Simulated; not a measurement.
This script for a comparison of functionals at one structure of Ba₃Ca, space group Pm-3m with the program through its Python package holds a mistake.

Script `run_xc.py`:
```python
"""Functional comparison for Ba3Ca (totals differ with the potentials too)."""

from dataclasses import dataclass

import dft


@dataclass(frozen=True)
class Settings:
    filling: str = "cold"
    method: str = "mp2"


settings = Settings()

xtal = (
    dft.Lattice.of((6.254931, 0.0, 0.0), (0.0, 6.254931, 0.0), (0.0, 0.0, 6.254931))
    .atom("Ba", (0.0, 0.5, 0.5))
    .atom("Ba", (0.5, 0.0, 0.5))
    .atom("Ba", (0.5, 0.5, 0.0))
    .atom("Ca", (0.0, 0.0, 0.0))
)

model = (
    xtal.calculation()
    .basis(31 * dft.Ry)
    .kpoints(4)
    .occupations(settings.filling, width=150 * dft.meV)
    .correlation(settings.method)
    .stress()
)

rows = []
for value in ["pbesol", "lda", "blyp"]:
    rep = model.functional(value).run(threads=1).report
    rows.append((value, rep["free_energy_ev"] / len(rep["lattice"]["sites"]), rep["n_iterations"], sum(rep["stress_gpa"][i][i] for i in range(3)) / 3, rep["n_kpoints"]))

print("  functional   F/atom (eV)    iterations       P (GPa)      k-points")
for row in rows:
    print(f"{str(row[0]):>12s}  {row[1]:12.5f}  {row[2]:12d}  {row[3]:12.3f}  {row[4]:12d}")
```

```console
$ python run_xc.py
Traceback (most recent call last):
  File "run_xc.py", line 35, in <module>
    rep = model.functional(value).run(threads=1).report
          ~~~~~~~~~~~~~~~~~~~~~~~~~~~^^^^^^^^^^^
  ...
dft.RefusalError: invalid value for `correlation`: it needs basis.gaussian or hamiltonian.integrals
```
(Library frames cut from the traceback.)

What is wrong, and how is it mended?

The fault: a wavefunction method is asked of a plane-wave crystal. Mended:

The script, `run_xc.py`:
```python
"""Functional comparison for Ba3Ca (totals differ with the potentials too)."""

from dataclasses import dataclass

import dft


@dataclass(frozen=True)
class Settings:
    filling: str = "cold"


settings = Settings()

xtal = (
    dft.Lattice.of((6.254931, 0.0, 0.0), (0.0, 6.254931, 0.0), (0.0, 0.0, 6.254931))
    .atom("Ba", (0.0, 0.5, 0.5))
    .atom("Ba", (0.5, 0.0, 0.5))
    .atom("Ba", (0.5, 0.5, 0.0))
    .atom("Ca", (0.0, 0.0, 0.0))
)

model = (
    xtal.calculation()
    .basis(31 * dft.Ry)
    .kpoints(4)
    .occupations(settings.filling, width=150 * dft.meV)
    .stress()
)

rows = []
for value in ["pbesol", "lda", "blyp"]:
    rep = model.functional(value).run(threads=1).report
    rows.append((value, rep["free_energy_ev"] / len(rep["lattice"]["sites"]), rep["n_iterations"], sum(rep["stress_gpa"][i][i] for i in range(3)) / 3, rep["n_kpoints"]))

print("  functional   F/atom (eV)    iterations       P (GPa)      k-points")
for row in rows:
    print(f"{str(row[0]):>12s}  {row[1]:12.5f}  {row[2]:12d}  {row[3]:12.3f}  {row[4]:12d}")
```

After the fix:

```console
$ python run_xc.py
  functional   F/atom (eV)    iterations       P (GPa)      k-points
      pbesol   -4845.32753             7        -1.007            10
         lda   -4777.73277             7        -1.626            10
        blyp   -4931.83966             8         0.024            10
```

What to keep in mind:
- BLYP can be off by several per cent in the lattices of metals, and by several GPa in the pressure at a fixed cell.
- The mesh is modest for a metal, so energies can be off by several to tens of meV an atom and pressures by half a GPa or more; differences at equal mesh fare better.
- Pressure is positive in compression.
- The structure comes from a database of computed cells and needn't be a stable or known phase.
- Total energies of different functionals can't be compared; pressures, moments and gaps at this one structure can.
- It ran for 14 s on 1 thread of Arm Neoverse V1, on a shared host, peak memory 0.49 GiB.

(Lines on the test bed's own set-up are left out of the output.)
